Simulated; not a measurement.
# A two-dimensional sheet of SnO: a line through a two-coordinate scan, part 2 of 2

One line of a two-coordinate grid on a two-dimensional sheet of SnO (4 atoms in the cell): lattice constant a of the sheet (both vectors scaled alike) is varied, at thickness: height of Sn4 above Sn1, all heights scaled alike = 2.322 Å.

DFT PBE+D3(BJ), scalar-relativistic, plane waves, PAW. The steps go on from the part before.

## (8) The run at (3.973 Å, 2.322 Å)

input.yaml reads:

```yaml
crystal:
  lattice:
    - [3.973, 0.0, 0.0]
    - [0.0, 3.973, 0.0]
    - [0.0, 0.0, 30.6327602731]
  atoms:
    - { symbol: Sn, position: [0.75, 0.25, 0.4620993998] }
    - { symbol: O, position: [0.25, 0.25, 0.5] }
    - { symbol: O, position: [0.75, 0.75, 0.5] }
    - { symbol: Sn, position: [0.25, 0.75, 0.5379006002] }
  periodic: [true, true, false]
basis:
  ecutwfc: 420
kpoints:
  mp_grid: { grid: [6, 6, 1] }
hamiltonian:
  xc: pbe
  pseudopotentials: { kind: paw, paw: { folder: soft_1 } }
  dispersion: d3bj
scf:
  occupations: { method: gaussian, width: 0.02 }
output:
  forces: true
  stress: true
  eigenvalues: true
```

The run is started by

```sh
$ dft run input.yaml --threads 1 --pin off --max-ram 3072MiB --backend cpu --events-out ev --progress --plain --runs-dir out
```

Log:

```text
Warning: RAYON_NUM_THREADS=1 ignored (pool sized by the plan → 1); use --threads N
Engine: dft, x86_64-unknown-linux-gnu
Pseudopotentials: kind: paw
Pseudopotential: Sn, paw, valence charge 14, recommended cutoff 420 eV (normal), <dir>
Pseudopotential: O, paw, valence charge 6, recommended cutoff 420 eV (normal), <dir>
Functional definition: PBE
  parameter kappa = 0.804
  parameter beta = 0.06672455060314922
  exchange = pbe_x(kappa = kappa, mu = beta*pi^2/3)
  correlation = pbe_c(beta = beta)
Crystal: 4 atoms, lattice volume = 483.530 Å³
Basis set: ecut = 420 eV, 9471 PW (Γ), exchange–correlation on 54×54×432 points (8 copies of the dense FFT grid, shifted against one another)
Bands: 24, of which v1, the nominal top of the filled ones, is band 20 counted from 1 (19 counted from 0)
Symmetry: 16 space group operations
Space group: P4/nmm (ITA 129), of the structure as read, at distance tolerance 7.8e-5 Å
k-points: 10 of 36
Non-local potential: Sn, projectors of the file, l = 0: 2, l = 1: 2, l = 2: 2, l = 3: 1
Non-local potential: O, projectors of the file, l = 0: 2, l = 1: 2, l = 2: 1
PAW form: soft (Blöchl's): semilocal exchange-correlation on the pseudo side does not see the compensation charge
PAW one-centre angular grid: Sn, 590 points (default); XC on 64 Gauss nodes
PAW one-centre angular grid: O, 110 points (default); XC on 64 Gauss nodes
Initial density: superposition of atomic densities (neutral atoms: chi_scale 0, normalization atom)
Initial wavefunctions: pseudopotential atomic-orbital guess
Functional: x = pbe(κ = 0.804, μ = 0.2195149727645171), c = pbe(β = 0.06672455060314922)
SCF iter   1: F=—  HF=-13188.096339 eV  |F-HF|=—  |Δ(HF+E_count)|=         —  Δρ=5.43e-2  dr2=1.77e1  ethr=3.10e-3  ⟨swp⟩=9.9  Hψ=1450  notcnv=0
preconditioner: auto → Resta (q_TF=auto, 1.801 Å⁻¹)  ε∞=1.4  [insulator: Δε(μ)=3.858 eV  Ē_g=17.867 eV  σ=0.020 eV  W_gap=1.00  n_scr=52 (ndim 8)  ℏωp=10.7 eV  f_vac=0.775  D(μ)=0.00/eV (n_scr^D=0)  ε∞_Penn≈1.4  vacuum switching on, ρ_ref=2.3e-2 e/Å³]
SCF iter   2: F=—  HF=-13186.796286 eV  |F-HF|=—  |Δ(HF+E_count)|=    1.30e0  Δρ=5.93e-2  dr2=1.66e1  ethr=3.10e-3  ⟨swp⟩=6.1  Hψ=812  notcnv=0
SCF iter   3: F=—  HF=-13183.962703 eV  |F-HF|=—  |Δ(HF+E_count)|=    2.83e0  Δρ=8.96e-3  dr2=5.20e-1  ethr=3.10e-3  ⟨swp⟩=5.5  Hψ=755  notcnv=0
SCF iter   4: F=—  HF=-13183.911851 eV  |F-HF|=—  |Δ(HF+E_count)|=   5.09e-2  Δρ=5.06e-3  dr2=2.18e-1  ethr=1.30e-3  ⟨swp⟩=3.6  Hψ=476  notcnv=0
SCF iter   5: F=—  HF=-13183.880049 eV  |F-HF|=—  |Δ(HF+E_count)|=   3.18e-2  Δρ=2.44e-3  dr2=5.55e-2  ethr=5.46e-4  ⟨swp⟩=2.6  Hψ=337  notcnv=0
SCF iter   6: F=—  HF=-13183.869246 eV  |F-HF|=—  |Δ(HF+E_count)|=   1.08e-2  Δρ=2.37e-4  dr2=3.54e-4  ethr=1.39e-4  ⟨swp⟩=3.1  Hψ=424  notcnv=0
SCF iter   7: F=—  HF=-13183.869514 eV  |F-HF|=—  |Δ(HF+E_count)|=   2.68e-4  Δρ=2.24e-4  dr2=4.91e-4  ethr=8.84e-7  ⟨swp⟩=3.2  Hψ=600  notcnv=0
SCF iter   8: F=—  HF=-13183.869506 eV  |F-HF|=—  |Δ(HF+E_count)|=   8.42e-6  Δρ=2.40e-4  dr2=4.11e-4  ethr=8.84e-7  ⟨swp⟩=2.0  Hψ=413  notcnv=0
SCF iter   9: F=—  HF=-13183.869405 eV  |F-HF|=—  |Δ(HF+E_count)|=   1.01e-4  Δρ=2.01e-5  dr2=3.22e-6  ethr=8.84e-7  ⟨swp⟩=2.5  Hψ=373  notcnv=0
SCF iter  10: F=—  HF=-13183.869468 eV  |F-HF|=—  |Δ(HF+E_count)|=   6.26e-5  Δρ=8.90e-6  dr2=3.77e-7  ethr=8.04e-9  ⟨swp⟩=3.6  Hψ=539  notcnv=0
SCF iter  11: F=-13183.869468 eV  HF=-13183.869468 eV  |F-HF|=9.18e-9  |Δ(HF+E_count)|=   8.73e-8  Δρ=1.46e-6  dr2=1.32e-8  ethr=2.50e-10  ⟨swp⟩=10.1  Hψ=1588  notcnv=0
SCF 1 converged in 11 iterations: F = -13183.869468 eV  dr2 = 1.32e-8
SCF converged after 11 iterations
Free energy (F): -13183.869468 eV
Harris-Foulkes:  -13183.869468 eV  (|F-HF|=9.18e-9)
Internal energy: -13183.869468 eV  (E = F + TS)
E sigma→0 (E₀):  -13183.869468 eV
Fermi energy:    -3.818999 eV
--- Per-component energies (eV) ---
  E_band       = -731.220780
  E_kinetic    = 666.526191
  E_local      = -61910.723409  (includes V_loc(G=0)·N_el)
  E_nonlocal   = 394.360636
  E_hartree    = 30594.362932
  E_xc         = -392.894236
  E_vxc        = -340.043223  (∫ρ·V_xc dr)
  E_paw        = -9061.948660  (= ΣΔE_a)
  E_vpaw       = -730.071716  (= ΣTr[D̂ρ^β])
  E_aug_tail   = 0.002119  (compensation charges beyond the density's cutoff)
  E_ewald      = 26526.951716
  E_disp       = -0.506757  (pairwise vdW)
  E_smearing   = -0.000000  (= −TS)
  E_closure    = 0.000000  (closes the sum)
  Σ components = -13183.869468   (vs F -13183.869468, Δ=0.00e0)
--- Forces (eV/Å), atoms counted from 1 ---
  atom   1  Sn     0.00000000     0.00000000     0.46879376
  atom   2  O      0.00000000     0.00000000     0.00000000
  atom   3  O      0.00000000     0.00000000     0.00000000
  atom   4  Sn     0.00000000     0.00000000    -0.46879376
  max |Σ_I F_I| component: 0.00e0 eV/Å
--- 2D stress c σ (N/m, compression-positive) ---
       -3.090422       0.000000       0.000000
        0.000000      -3.090422       0.000000
        0.000000       0.000000       0.000000
  P = ½ c Tr σ = -3.0904 N/m
--- Band table (eV; the first three rows and the last of 10) ---
  k-point 0: bands = ["-25.7408", "-25.4668", "-25.4523", "-25.4523", "-25.4459", "-25.4214", "-25.4155", "-25.4001", "-25.3897", "-25.3897", "-23.2805", "-21.2869", "-11.6296", "-9.5373", "-9.5373", "-8.9929", "-7.0524", "-6.8571", "-6.8571", "-5.1741", "-2.4724", "-2.4559", "-0.1480", "-0.0777"]
  k-point 1: bands = ["-25.7283", "-25.4715", "-25.4550", "-25.4500", "-25.4493", "-25.4333", "-25.4157", "-25.4126", "-25.3898", "-25.3864", "-23.1245", "-21.3962", "-11.6051", "-9.4992", "-9.3815", "-9.3779", "-7.2995", "-7.0678", "-6.7143", "-5.1658", "-1.9461", "-1.9146", "-0.7652", "0.1141"]
  k-point 2: bands = ["-25.6938", "-25.5510", "-25.4601", "-25.4577", "-25.4411", "-25.4334", "-25.4056", "-25.4007", "-25.3919", "-25.3847", "-22.7191", "-21.7177", "-11.4692", "-10.2515", "-9.1949", "-8.9421", "-7.7916", "-7.6148", "-6.3498", "-5.2664", "-1.7038", "-1.4158", "-0.7544", "-0.3646"]
  k-point 9: bands = ["-25.6656", "-25.6656", "-25.4545", "-25.4545", "-25.4265", "-25.4265", "-25.3816", "-25.3816", "-25.3797", "-25.3797", "-22.0249", "-22.0249", "-12.3209", "-12.3209", "-8.6187", "-8.6187", "-6.2369", "-6.2369", "-5.9980", "-5.9980", "-2.1815", "-2.1815", "-0.0890", "-0.0890"]
```

Run time: 4.1 s. Hardware: 1 thread of AMD EPYC 9R45 (Zen 5), shared host; peak memory 0.6 GiB.

Read from this run: gap on the mesh 2.69 eV; ionisation potential 5.17 eV; electron affinity 2.47 eV.

## (9) The line in numbers

What follows sums up all 2 parts.

| lattice constant a of the sheet (both vectors scaled alike) (Å) | step | energy (meV/atom) | slope (meV/atom per Å) | band gap on the k-mesh (eV) |
| --- | --- | --- | --- | --- |
| 3.667 | 3 | 53.5 | −670 | 3.23 |
| 3.718 | 4 | 25.1 | −445 | 3.19 |
| 3.769 | – | 7.7 | −243 | 3.15 |
| 3.820 | 5 | 0.0 | −61 | 3.09 |
| 3.871 | 6 | 1.1 | 103 | 2.95 |
| 3.922 | 7 | 10.2 | 250 | 2.82 |
| 3.973 | 8 | 26.4 | 383 | 2.69 |

Energies count from the lowest point of the line. Rows without a step come from runs not printed here or follow by symmetry. Slopes come from the forces (and the stress, where the cell changes), not from differences of energies.

In words: The lowest point computed on the line is at 3.820 Å. Energies and slopes round the minimum, fitted together, put the minimum at 3.8384 Å, with a curvature of about 3300 meV/atom per Å². The highest point computed, at 3.667 Å, lies 53.5 meV/atom above the lowest. This is one cut through a surface in two coordinates; the map's lowest point lies off it.

The gaps are Kohn-Sham values of a semilocal functional, not quasiparticle or optical gaps. Such gaps usually fall short of the measured ones. Spin-orbit coupling is left out, though the cell holds Sn; it can move the gap.
